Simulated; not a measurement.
**Mg3ZnTe: what a guessed cell relaxes into**

Aim: relax a trial structure of Mg3ZnTe and see where it ends.

Program: an electronic-structure code. Level of theory: DFT PBE, scalar-relativistic, plane waves, PAW. These are calculated values, not measurements.

2 further runs of the same task are left out: 1 that didn't finish, 1 set aside as unsound or not needed.

## Step 1: The system as given

It takes space group Pm-3m (No. 221, cubic). Conventional cell: a = 4.416 Å, b = 4.416 Å, c = 4.416 Å, α = 90.00°, β = 90.00°, γ = 90.00°. Mg (site symmetry 4/mmm) has 2 Zn at 2.21 Å and 8 Mg at 3.12 Å and 4 Te at 3.12 Å in its first shell of neighbours. Zn (site symmetry m-3m) has 6 Mg at 2.21 Å in its first shell of neighbours. Around Te (site symmetry m-3m) lie 12 Mg at 3.12 Å.

Structure file:

```xyz
5
Lattice="4.4158 0.0000 0.0000 0.0000 4.4158 0.0000 0.0000 0.0000 4.4158" Properties=species:S:1:pos:R:3 pbc="T T T"
Mg    2.2079    0.0000    0.0000
Mg    0.0000    2.2079    0.0000
Mg    0.0000    0.0000    2.2079
Zn    0.0000    0.0000    0.0000
Te    2.2079    2.2079    2.2079
```

A structure generator made this guess: species swapped into a database cell of RbCuBr3 (Pm-3m, No. 221), with Te on the Rb sites, Zn on the Cu sites and Mg on the Br sites. The dimensions are guesses.

## Step 2: The guess as it stands, on a coarse mesh

input.yaml

```yaml
crystal:
  lattice:
    - [4.41580071, 0.0, 0.0]
    - [0.0, 4.41580071, 0.0]
    - [0.0, 0.0, 4.41580071]
  atoms:
    - { symbol: Mg, position: [0.5, 0.0, 0.0] }
    - { symbol: Mg, position: [0.0, 0.5, 0.0] }
    - { symbol: Mg, position: [0.0, 0.0, 0.5] }
    - { symbol: Zn, position: [0.0, 0.0, 0.0] }
    - { symbol: Te, position: [0.5, 0.5, 0.5] }
basis:
  ecutwfc: 420
kpoints:
  mp_grid: { grid: [4, 4, 4] }
hamiltonian:
  xc: pbe
scf:
  occupations: { method: gaussian, width: 0.1 }
  lower_state_search: "off"
output:
  forces: true
  stress: true
  eigenvalues: true
```

Command:

```
dft run input.yaml --threads 1 --pin off --max-ram 2560MiB --backend cpu --events-out ev --progress --plain --runs-dir out
```

What it wrote (excerpt; [...] marks lines left out):

```text
[...]
SCF converged after 9 iterations
Free energy (F): -16067.208522 eV
[...]
E sigma→0 (E₀):  -16067.196929 eV
Entropy (-TS):   -0.023185 eV (-4.637 meV/atom)
Fermi energy:    11.093716 eV
[...]
--- Forces (eV/Å), atoms counted from 1 ---
  atom   1  Mg    -0.00000000    -0.00000000    -0.00000000
  atom   2  Mg     0.00000000     0.00000000     0.00000000
  atom   3  Mg     0.00000000     0.00000000    -0.00000000
  atom   4  Zn    -0.00000000     0.00000000     0.00000000
  atom   5  Te     0.00000000    -0.00000000     0.00000000
[...]
--- Stress (GPa, compression-positive) ---
       32.302899      -0.000000       0.000000
       -0.000000      32.302899       0.000000
        0.000000       0.000000      32.302899
  P = ⅓ Tr σ = 32.3029 GPa (323.029 kbar)
--- Band table (eV; the first three rows and the last of 10) ---
[...]
```

Run time: 1.8 s. Hardware: 1 thread of Arm Neoverse V2, shared host; peak memory 0.33 GiB.

From the probe: pressure 32.3 GPa, largest force 0.00 eV/Å, gap on this mesh none (metal). A guess like this is first relaxed loosely on the coarse mesh.

## Step 3: Rough relaxation on the coarse mesh

Changes to input.yaml since step 2:

```diff
@@ -24 +24,6 @@
   eigenvalues: true
+relax:
+  adjacent_minimum: "off"
+  f_tol: 0.04
+  max_steps: 70
+  cell: { stress_tol: 0.4 }
```

Command:

```
dft run input.yaml --threads 1 --pin off --max-ram 2560MiB --backend cpu --events-out ev --progress --plain --runs-dir out
```

What it wrote:

```text
Warning: RAYON_NUM_THREADS=1 ignored (pool sized by the plan → 1); use --threads N
Engine: dft, aarch64-unknown-linux-gnu
Pseudopotentials: kind: paw
Pseudopotential: Mg, paw, valence charge 10, recommended cutoff 420 eV (normal), Mg.paw
Pseudopotential: Zn, paw, valence charge 12, recommended cutoff 420 eV (normal), Zn.paw
Pseudopotential: Te, paw, valence charge 16, recommended cutoff 420 eV (normal), Te.paw
Functional definition: PBE
  parameter kappa = 0.804
  parameter beta = 0.06672455060314922
  exchange = pbe_x(kappa = kappa, mu = beta*pi^2/3)
  correlation = pbe_c(beta = beta)
Crystal: 5 atoms, lattice volume = 86.105 Å³
Basis set: ecut = 420 eV, 1743 PW (Γ), exchange–correlation on 60×60×60 points (8 copies of the dense FFT grid, shifted against one another)
Bands: 35, of which v1, the nominal top of the filled ones, is band 29 counted from 1 (28 counted from 0)
Symmetry: 48 space group operations
Space group: Pm-3m (ITA 221), of the structure as read, at distance tolerance 4.4e-5 Å
k-points: 10 of 64
Non-local potential: Mg, projectors of the file, l = 0: 3, l = 1: 2, l = 2: 1
Non-local potential: Zn, projectors of the file, l = 0: 2, l = 1: 2, l = 2: 3, l = 3: 1
Non-local potential: Te, projectors of the file, l = 0: 2, l = 1: 2, l = 2: 2, l = 3: 2
PAW form: soft (Blöchl's): semilocal exchange-correlation on the pseudo side does not see the compensation charge
PAW one-centre angular grid: Mg, 110 points (default); XC on 64 Gauss nodes
PAW one-centre angular grid: Zn, 590 points (default); XC on 64 Gauss nodes
PAW one-centre angular grid: Te, 590 points (default); XC on 64 Gauss nodes
Initial density: superposition of atomic densities (neutral atoms: chi_scale 0, normalization atom), corrected by the library's trained network
Initial wavefunctions: pseudopotential atomic-orbital guess
Functional: x = pbe(κ = 0.804, μ = 0.2195149727645171), c = pbe(β = 0.06672455060314922)
SCF iter   1: F=—  HF=-16067.219825 eV  |F-HF|=—  |Δ(HF+E_count)|=         —  Δρ=3.69e-3  dr2=3.51e-2  ethr=1.77e-3  ⟨swp⟩=8.7  Hψ=1667  notcnv=0  defer=2
preconditioner: auto → Kerker (q_TF=auto, 2.554 Å⁻¹)  [metal: Δε(μ)=0.100 eV  Ē_g=9.914 eV  σ=0.100 eV  W_gap=0.47  n_scr=26 (ndim 8)  ℏωp=19.6 eV  f_vac=0.000  D(μ)=4.10/eV (n_scr^D=32)]
SCF iter   2: F=—  HF=-16067.211827 eV  |F-HF|=—  |Δ(HF+E_count)|=   8.00e-3  Δρ=2.33e-3  dr2=1.42e-2  ethr=6.06e-5  ⟨swp⟩=2.0  Hψ=527  notcnv=0  defer=3
SCF iter   3: F=—  HF=-16067.208486 eV  |F-HF|=—  |Δ(HF+E_count)|=   3.34e-3  Δρ=6.38e-4  dr2=6.28e-4  ethr=2.45e-5  ⟨swp⟩=1.9  Hψ=390  notcnv=0  defer=3
SCF iter   4: F=—  HF=-16067.208370 eV  |F-HF|=—  |Δ(HF+E_count)|=   1.16e-4  Δρ=4.05e-4  dr2=1.02e-4  ethr=1.08e-6  ⟨swp⟩=2.0  Hψ=459  notcnv=0  defer=3
SCF iter   5: F=—  HF=-16067.208384 eV  |F-HF|=—  |Δ(HF+E_count)|=   1.38e-5  Δρ=2.29e-4  dr2=3.64e-5  ethr=1.75e-7  ⟨swp⟩=2.0  Hψ=431  notcnv=0  defer=3
SCF iter   6: F=—  HF=-16067.208521 eV  |F-HF|=—  |Δ(HF+E_count)|=   1.37e-4  Δρ=5.50e-5  dr2=3.12e-6  ethr=6.28e-8  ⟨swp⟩=2.0  Hψ=446  notcnv=0  defer=3
SCF iter   7: F=—  HF=-16067.208522 eV  |F-HF|=—  |Δ(HF+E_count)|=   3.61e-7  Δρ=4.08e-5  dr2=9.59e-7  ethr=5.37e-9  ⟨swp⟩=2.0  Hψ=419  notcnv=0  defer=3
SCF iter   8: F=—  HF=-16067.208522 eV  |F-HF|=—  |Δ(HF+E_count)|=   1.47e-7  Δρ=1.40e-5  dr2=1.32e-7  ethr=1.65e-9  ⟨swp⟩=2.7  Hψ=593  notcnv=0  defer=3
SCF iter   9: F=-16067.208522 eV  HF=-16067.208522 eV  |F-HF|=1.27e-8  |Δ(HF+E_count)|=   3.31e-8  Δρ=4.57e-6  dr2=1.38e-8  ethr=1.72e-10  ⟨swp⟩=9.2  Hψ=1440  notcnv=0
SCF 1 converged in 9 iterations: F = -16067.208522 eV  dr2 = 1.38e-8
relax step   1: F+E_penalty+E_count = -16067.20852186 eV  Δ(F+E_penalty+E_count) = +0.000e0 eV  max|allowed force component| = 2.702e-29 eV/Å  Δτ_max = 0.0000 Å  P = +32.303 GPa  Ω = 86.105 Å³  (9 SCF iters, dr2 threshold 1.00e-7 eV, accepted)
Crystal: 5 atoms, lattice volume = 99.322 Å³
Basis set: ecut = 420 eV, 1935 PW (Γ), exchange–correlation on 60×60×60 points (8 copies of the dense FFT grid, shifted against one another)
Initial density: handed on by an earlier stage of this run
Initial wavefunctions: those handed on with the density
iter 1 solved again at ethr=5.48e-4 eV; its pass at ethr=3.10e-3 eV (dr2=3.18e-1 eV) is discarded
SCF iter   1: F=—  HF=-16069.220732 eV  |F-HF|=—  |Δ(HF+E_count)|=         —  Δρ=1.24e-2  dr2=3.18e-1  ethr=5.48e-4  ⟨swp⟩=1.2  Hψ=2058  notcnv=0
preconditioner: auto → Resta (q_TF=auto, 2.494 Å⁻¹)  ε∞=4.8  [insulator: Δε(μ)=0.244 eV  Ē_g=9.387 eV  σ=0.100 eV  W_gap=0.67  n_scr=26 (ndim 8)  ℏωp=18.3 eV  f_vac=0.000  D(μ)=2.05/eV (n_scr^D=18)  ε∞_Penn≈4.8]
SCF iter   2: F=—  HF=-16069.133947 eV  |F-HF|=—  |Δ(HF+E_count)|=   8.68e-2  Δρ=4.19e-3  dr2=6.07e-2  ethr=5.48e-4  ⟨swp⟩=2.3  Hψ=525  notcnv=0
SCF iter   3: F=—  HF=-16069.118558 eV  |F-HF|=—  |Δ(HF+E_count)|=   1.54e-2  Δρ=4.11e-3  dr2=1.17e-2  ethr=1.05e-4  ⟨swp⟩=2.0  Hψ=582  notcnv=0  defer=10
SCF iter   4: F=—  HF=-16069.113238 eV  |F-HF|=—  |Δ(HF+E_count)|=   5.32e-3  Δρ=1.14e-3  dr2=1.26e-3  ethr=2.02e-5  ⟨swp⟩=2.9  Hψ=445  notcnv=0  defer=10
SCF iter   5: F=—  HF=-16069.113199 eV  |F-HF|=—  |Δ(HF+E_count)|=   3.82e-5  Δρ=3.52e-4  dr2=1.41e-4  ethr=2.18e-6  ⟨swp⟩=2.0  Hψ=539  notcnv=0  defer=10
SCF iter   6: F=—  HF=-16069.113700 eV  |F-HF|=—  |Δ(HF+E_count)|=   5.01e-4  Δρ=5.77e-5  dr2=2.51e-6  ethr=2.44e-7  ⟨swp⟩=2.0  Hψ=510  notcnv=0  defer=10
SCF iter   7: F=—  HF=-16069.113703 eV  |F-HF|=—  |Δ(HF+E_count)|=   2.58e-6  Δρ=3.41e-5  dr2=8.27e-7  ethr=8.62e-10  ⟨swp⟩=10.6  Hψ=1872  notcnv=0
SCF iter   8: F=-16069.113703 eV  HF=-16069.113703 eV  |F-HF|=3.20e-9  |Δ(HF+E_count)|=   2.74e-8  Δρ=3.88e-6  dr2=8.72e-9  ethr=8.62e-10  ⟨swp⟩=5.3  Hψ=1195  notcnv=0
SCF 2 converged in 8 iterations: F = -16069.113703 eV  dr2 = 8.72e-9
relax step   2: F+E_penalty+E_count = -16069.11370285 eV  Δ(F+E_penalty+E_count) = -1.905e0 eV  max|allowed force component| = 9.854e-30 eV/Å  Δτ_max = 0.0000 Å  P = +15.573 GPa  Ω = 99.322 Å³  energy of the carried Pulay correction = -2.425e-3 eV  (8 SCF iters, dr2 threshold 5.00e-7 eV, accepted)
Crystal: 5 atoms, lattice volume = 113.826 Å³
Basis set: ecut = 420 eV, 2205 PW (Γ), exchange–correlation on 60×60×60 points (8 copies of the dense FFT grid, shifted against one another)
iter 1 solved again at ethr=5.58e-4 eV; its pass at ethr=3.10e-3 eV (dr2=3.24e-1 eV) is discarded
SCF iter   1: F=—  HF=-16070.110705 eV  |F-HF|=—  |Δ(HF+E_count)|=         —  Δρ=1.11e-2  dr2=3.24e-1  ethr=5.58e-4  ⟨swp⟩=1.6  Hψ=1958  notcnv=0
preconditioner: auto → Resta (q_TF=auto, 2.438 Å⁻¹)  ε∞=4.7  [insulator: Δε(μ)=0.279 eV  Ē_g=8.815 eV  σ=0.100 eV  W_gap=0.78  n_scr=26 (ndim 8)  ℏωp=17.1 eV  f_vac=0.000  D(μ)=2.60/eV (n_scr^D=18)  ε∞_Penn≈4.7]
SCF iter   2: F=—  HF=-16070.027757 eV  |F-HF|=—  |Δ(HF+E_count)|=   8.29e-2  Δρ=3.28e-3  dr2=4.63e-2  ethr=5.58e-4  ⟨swp⟩=2.4  Hψ=522  notcnv=0
SCF iter   3: F=—  HF=-16070.015369 eV  |F-HF|=—  |Δ(HF+E_count)|=   1.24e-2  Δρ=3.03e-3  dr2=7.99e-3  ethr=7.97e-5  ⟨swp⟩=2.0  Hψ=592  notcnv=0  defer=7
SCF iter   4: F=—  HF=-16070.012431 eV  |F-HF|=—  |Δ(HF+E_count)|=   2.94e-3  Δρ=9.68e-4  dr2=1.25e-3  ethr=1.38e-5  ⟨swp⟩=3.0  Hψ=467  notcnv=0  defer=7
SCF iter   5: F=—  HF=-16070.012344 eV  |F-HF|=—  |Δ(HF+E_count)|=   8.72e-5  Δρ=3.50e-4  dr2=1.76e-4  ethr=2.16e-6  ⟨swp⟩=2.0  Hψ=448  notcnv=0  defer=7
SCF iter   6: F=—  HF=-16070.012746 eV  |F-HF|=—  |Δ(HF+E_count)|=   4.02e-4  Δρ=6.20e-5  dr2=4.05e-6  ethr=3.04e-7  ⟨swp⟩=2.0  Hψ=490  notcnv=0  defer=7
SCF iter   7: F=—  HF=-16070.012749 eV  |F-HF|=—  |Δ(HF+E_count)|=   3.32e-6  Δρ=3.47e-5  dr2=1.08e-6  ethr=8.62e-10  ⟨swp⟩=10.5  Hψ=1859  notcnv=0
SCF iter   8: F=-16070.012750 eV  HF=-16070.012750 eV  |F-HF|=6.09e-9  |Δ(HF+E_count)|=   3.67e-7  Δρ=8.33e-6  dr2=6.28e-8  ethr=8.62e-10  ⟨swp⟩=5.7  Hψ=1300  notcnv=0
SCF 3 converged in 8 iterations: F = -16070.012750 eV  dr2 = 6.28e-8
relax step   3: F+E_penalty+E_count = -16070.01274984 eV  Δ(F+E_penalty+E_count) = -8.990e-1 eV  max|allowed force component| = 2.643e-29 eV/Å  Δτ_max = 0.0000 Å  P = +5.316 GPa  Ω = 113.826 Å³  energy of the carried Pulay correction = -4.721e-3 eV  (8 SCF iters, dr2 threshold 5.00e-7 eV, accepted)
[... 13 lines left out ...]
relax step   4: F+E_penalty+E_count = -16070.19145199 eV  Δ(F+E_penalty+E_count) = -1.787e-1 eV  max|allowed force component| = 2.978e-29 eV/Å  Δτ_max = 0.0000 Å  P = +1.090 GPa  Ω = 123.123 Å³  energy of the carried Pulay correction = -6.028e-3 eV  (8 SCF iters, dr2 threshold 5.00e-7 eV, accepted)
[... 11 lines left out ...]
relax step   5: F+E_penalty+E_count = -16070.20056830 eV  Δ(F+E_penalty+E_count) = -9.116e-3 eV  max|allowed force component| = 4.825e-29 eV/Å  Δτ_max = 0.0000 Å  P = -0.056 GPa  Ω = 126.110 Å³  energy of the carried Pulay correction = -6.424e-3 eV  (6 SCF iters, dr2 threshold 5.00e-7 eV, accepted)
[... 12 lines left out ...]
relax step   6: F+E_penalty+E_count = -16070.25802806 eV  Δ(F+E_penalty+E_count) = -5.746e-2 eV  max|allowed force component| = 5.259e-29 eV/Å  Δτ_max = 0.0000 Å  P = +0.839 GPa  Ω = 126.110 Å³  stress off target by 8.39e-1 GPa  SCF on the basis re-selected at this cell (its energy is not comparable with the rows above)  (7 SCF iters)
[... 11 lines left out ...]
relax step   7: F+E_penalty+E_count = -16070.26506137 eV  Δ(F+E_penalty+E_count) = -7.033e-3 eV  max|allowed force component| = 1.411e-29 eV/Å  Δτ_max = 0.0000 Å  P = +0.198 GPa  Ω = 128.381 Å³  energy of the carried Pulay correction = -2.484e-4 eV  (6 SCF iters, dr2 threshold 5.00e-7 eV, accepted)
iter 1 solved again at ethr=2.22e-7 eV; its pass at ethr=3.10e-3 eV (dr2=1.29e-4 eV) is discarded
SCF iter   1: F=—  HF=-16070.264991 eV  |F-HF|=—  |Δ(HF+E_count)|=         —  Δρ=1.45e-4  dr2=6.35e-7  ethr=2.22e-7  ⟨swp⟩=3.1  Hψ=2503  notcnv=0
preconditioner: auto → Resta (q_TF=auto, 2.390 Å⁻¹)  ε∞=4.8  [insulator: Δε(μ)=0.220 eV  Ē_g=8.253 eV  σ=0.100 eV  W_gap=0.73  n_scr=26 (ndim 8)  ℏωp=16.1 eV  f_vac=0.000  D(μ)=2.61/eV (n_scr^D=18)  ε∞_Penn≈4.8]
SCF iter   2: F=—  HF=-16070.265206 eV  |F-HF|=—  |Δ(HF+E_count)|=   2.16e-4  Δρ=7.45e-5  dr2=3.36e-7  ethr=1.09e-9  ⟨swp⟩=2.2  Hψ=577  notcnv=0
SCF iter   3: F=—  HF=-16070.265280 eV  |F-HF|=—  |Δ(HF+E_count)|=   7.36e-5  Δρ=2.06e-5  dr2=6.54e-8  ethr=5.80e-10  ⟨swp⟩=2.0  Hψ=455  notcnv=0
SCF iter   4: F=—  HF=-16070.265285 eV  |F-HF|=—  |Δ(HF+E_count)|=   5.29e-6  Δρ=1.82e-6  dr2=4.83e-9  ethr=1.13e-10  ⟨swp⟩=2.0  Hψ=452  notcnv=0
SCF iter   5: F=-16070.265285 eV  HF=-16070.265285 eV  |F-HF|=4.27e-10  |Δ(HF+E_count)|=   1.51e-8  Δρ=8.87e-7  dr2=1.16e-9  ethr=5.52e-12  ⟨swp⟩=5.7  Hψ=1374  notcnv=0
SCF 8 converged in 5 iterations: F = -16070.265285 eV  dr2 = 1.16e-9
relax step   8: F+E_penalty+E_count = -16070.26528528 eV  Δ(F+E_penalty+E_count) = -2.239e-4 eV  max|allowed force component| = 6.219e-30 eV/Å  Δτ_max = 0.0000 Å  P = +0.195 GPa  Ω = 128.381 Å³  stress off target by 1.95e-1 GPa  SCF on the basis re-selected at this cell (its energy is not comparable with the rows above)  (5 SCF iters)
basis re-selected at this cell: Δ(F+E_penalty+E_count) = -2.239e-4 eV, ΔP = -0.002 GPa vs the last step (what re-selecting the basis moved, of the pressure what is left beyond the Pulay correction that the steps carried, after the strain that the cell walked since its last selection, with what the two solves' SCF thresholds leave and, on support functions, any second-order correction that the steps lacked; it is no measure of the basis error at this ecutwfc). This SCF's stress stands 1.95e-1 GPa from its target on what of the cell is left free (relax.cell.stress_tol is 4.00e-1 GPa) and its largest allowed force component is 6.22e-30 eV/Å (relax.f_tol is 4.00e-2 eV/Å): within both
SCF converged after 5 iterations
Free energy (F): -16070.265285 eV
Harris-Foulkes:  -16070.265285 eV  (|F-HF|=4.27e-10)
Internal energy: -16070.252255 eV  (E = F + TS)
E sigma→0 (E₀):  -16070.258770 eV
Entropy (-TS):   -0.013031 eV (-2.606 meV/atom)
Fermi energy:    6.169286 eV
--- Per-component energies (eV) ---
  E_band       = -1365.286662
  E_kinetic    = 535.656511
  E_local      = -8255.096691  (includes V_loc(G=0)·N_el)
  E_nonlocal   = 582.716008
  E_hartree    = 3444.274601
  E_xc         = -347.688261
  E_vxc        = -267.138503  (∫ρ·V_xc dr)
  E_paw        = -7360.484149  (= ΣΔE_a)
  E_vpaw       = -849.974112  (= ΣTr[D̂ρ^β])
  E_aug_tail   = -0.000565  (compensation charges beyond the density's cutoff)
  E_ewald      = -4669.629708
  E_smearing   = -0.013031  (= −TS)
  E_closure    = -0.000000  (closes the sum)
  Σ components = -16070.265285   (vs F -16070.265285, Δ=0.00e0)
--- Forces (eV/Å), atoms counted from 1 ---
  atom   1  Mg     0.00000000     0.00000000     0.00000000
  atom   2  Mg    -0.00000000     0.00000000    -0.00000000
  atom   3  Mg     0.00000000     0.00000000     0.00000000
  atom   4  Zn    -0.00000000    -0.00000000    -0.00000000
  atom   5  Te     0.00000000     0.00000000     0.00000000
  max |Σ_I F_I| component: 1.17e-29 eV/Å
--- Stress (GPa, compression-positive) ---
        0.195260      -0.000000      -0.000000
       -0.000000       0.195260       0.000000
       -0.000000       0.000000       0.195260
  P = ⅓ Tr σ = 0.1953 GPa (1.953 kbar)
--- Band table (eV; the first three rows and the last of 10) ---
  k-point 0: bands = ["-69.9945", "-69.9940", "-69.9940", "-36.7640", "-36.7640", "-36.7640", "-36.7631", "-36.7631", "-36.7631", "-36.7258", "-36.7258", "-36.7258", "-30.3619", "-30.3619", "-30.3605", "-30.3605", "-30.3605", "-4.6332", "-1.4644", "-1.4644", "-1.3132", "-1.3132", "-1.3132", "0.2421", "3.6785", "3.6785", "3.6785", "6.7781", "6.7781", "7.1027", "7.1027", "7.1027", "8.5202", "11.3663", "11.3663"]
  k-point 1: bands = ["-69.9944", "-69.9940", "-69.9940", "-36.7639", "-36.7639", "-36.7639", "-36.7632", "-36.7632", "-36.7631", "-36.7261", "-36.7258", "-36.7258", "-30.3619", "-30.3619", "-30.3605", "-30.3605", "-30.3605", "-4.5472", "-1.4632", "-1.4507", "-1.3169", "-1.3169", "-1.3128", "0.0890", "3.3909", "3.9322", "3.9322", "5.4519", "6.5516", "6.5516", "7.1287", "8.4581", "9.8667", "10.2043", "10.5130"]
  k-point 2: bands = ["-69.9943", "-69.9941", "-69.9940", "-36.7638", "-36.7636", "-36.7636", "-36.7635", "-36.7635", "-36.7631", "-36.7263", "-36.7259", "-36.7259", "-30.3619", "-30.3618", "-30.3605", "-30.3605", "-30.3605", "-4.4538", "-1.4620", "-1.4405", "-1.3206", "-1.3206", "-1.3124", "-0.1026", "3.6826", "4.1857", "4.3189", "4.3189", "5.8749", "5.8749", "8.1423", "8.2038", "10.6300", "10.8174", "10.8174"]
  k-point 9: bands = ["-69.9941", "-69.9941", "-69.9941", "-36.7658", "-36.7658", "-36.7658", "-36.7612", "-36.7612", "-36.7612", "-36.7316", "-36.7237", "-36.7237", "-30.3617", "-30.3617", "-30.3605", "-30.3605", "-30.3605", "-4.2321", "-1.4110", "-1.4110", "-1.3320", "-1.3320", "-1.3320", "1.3422", "3.1042", "3.1042", "3.1042", "3.8381", "3.8381", "3.8381", "10.7367", "10.7367", "10.7367", "13.0497", "13.0497"]
--- Relaxed structure (6 steps of the walk, 6 accepted, 2 SCFs on fresh bases) ---
  F+E_penalty+E_count = -16070.26528528 eV   max|allowed force component| = 6.219e-30 eV/Å   (the final SCF, on the basis selected at the relaxed cell)
  cell:  # Å, volume = 128.3810 Å³
    - [5.044679831129453, -4.4858118288019364e-33, 1.283953296258157e-34]
    - [-3.771612807758337e-34, 5.044679831129453, -1.0271626370065257e-33]
    - [1.283953296258157e-34, -1.0271626370065257e-33, 5.044679831129453]
  atoms:
    - { symbol: Mg, position: [0.5, -4.543178365140209e-37, -1.1357945916139626e-37] }
    - { symbol: Mg, position: [3.838985719243189e-36, 0.5, 3.4073837743396755e-37] }
    - { symbol: Mg, position: [5.2019392289878955e-36, 1.5901124280129584e-36, 0.5] }
    - { symbol: Zn, position: [-2.407884533993983e-36, 7.95056214060358e-37, 9.086356732012598e-37] }
    - { symbol: Te, position: [0.5, 0.5, 0.5] }
```

It took 17 s on 1 thread of Arm Neoverse V2, shared host; peak memory 0.39 GiB.

Step by step:

```
step  E - E(step 1) (eV/cell)  largest force component (eV/Å)  pressure (GPa)  volume (Å³)
   1                   0.0000                          0.0000           32.30        86.11
   2                  -1.9052                          0.0000           15.57        99.32
   3                  -2.8042                          0.0000            5.32       113.83
   4                  -2.9829                          0.0000            1.09       123.12
   5                  -2.9920                          0.0000           -0.06       126.11
   6                  -3.0495                          0.0000            0.84       126.11
   7                  -3.0565                          0.0000            0.20       128.38
   8                  -3.0568                          0.0000            0.20       128.38
```

Step 1 is the start. Steps 6, 8 each repeat the geometry before them on a plane-wave basis chosen anew, so the energy can jump there without any move.

|  | before | after | change |
| --- | --- | --- | --- |
| a (Å) | 4.416 | 5.045 | +14.2 % |
| b (Å) | 4.416 | 5.045 | +14.2 % |
| c (Å) | 4.416 | 5.045 | +14.2 % |
| volume (Å³/atom) | 17.22 | 25.68 | +49.1 % |
| shortest distance (Å) | 2.208 | 2.522 | +14.2 % |
| space group (0.01 Å) | Pm-3m | Pm-3m | same |

The run keeps the 48 symmetry operations of the start, so it could not have lowered the symmetry.

(Part 1 of 4 ends here.)
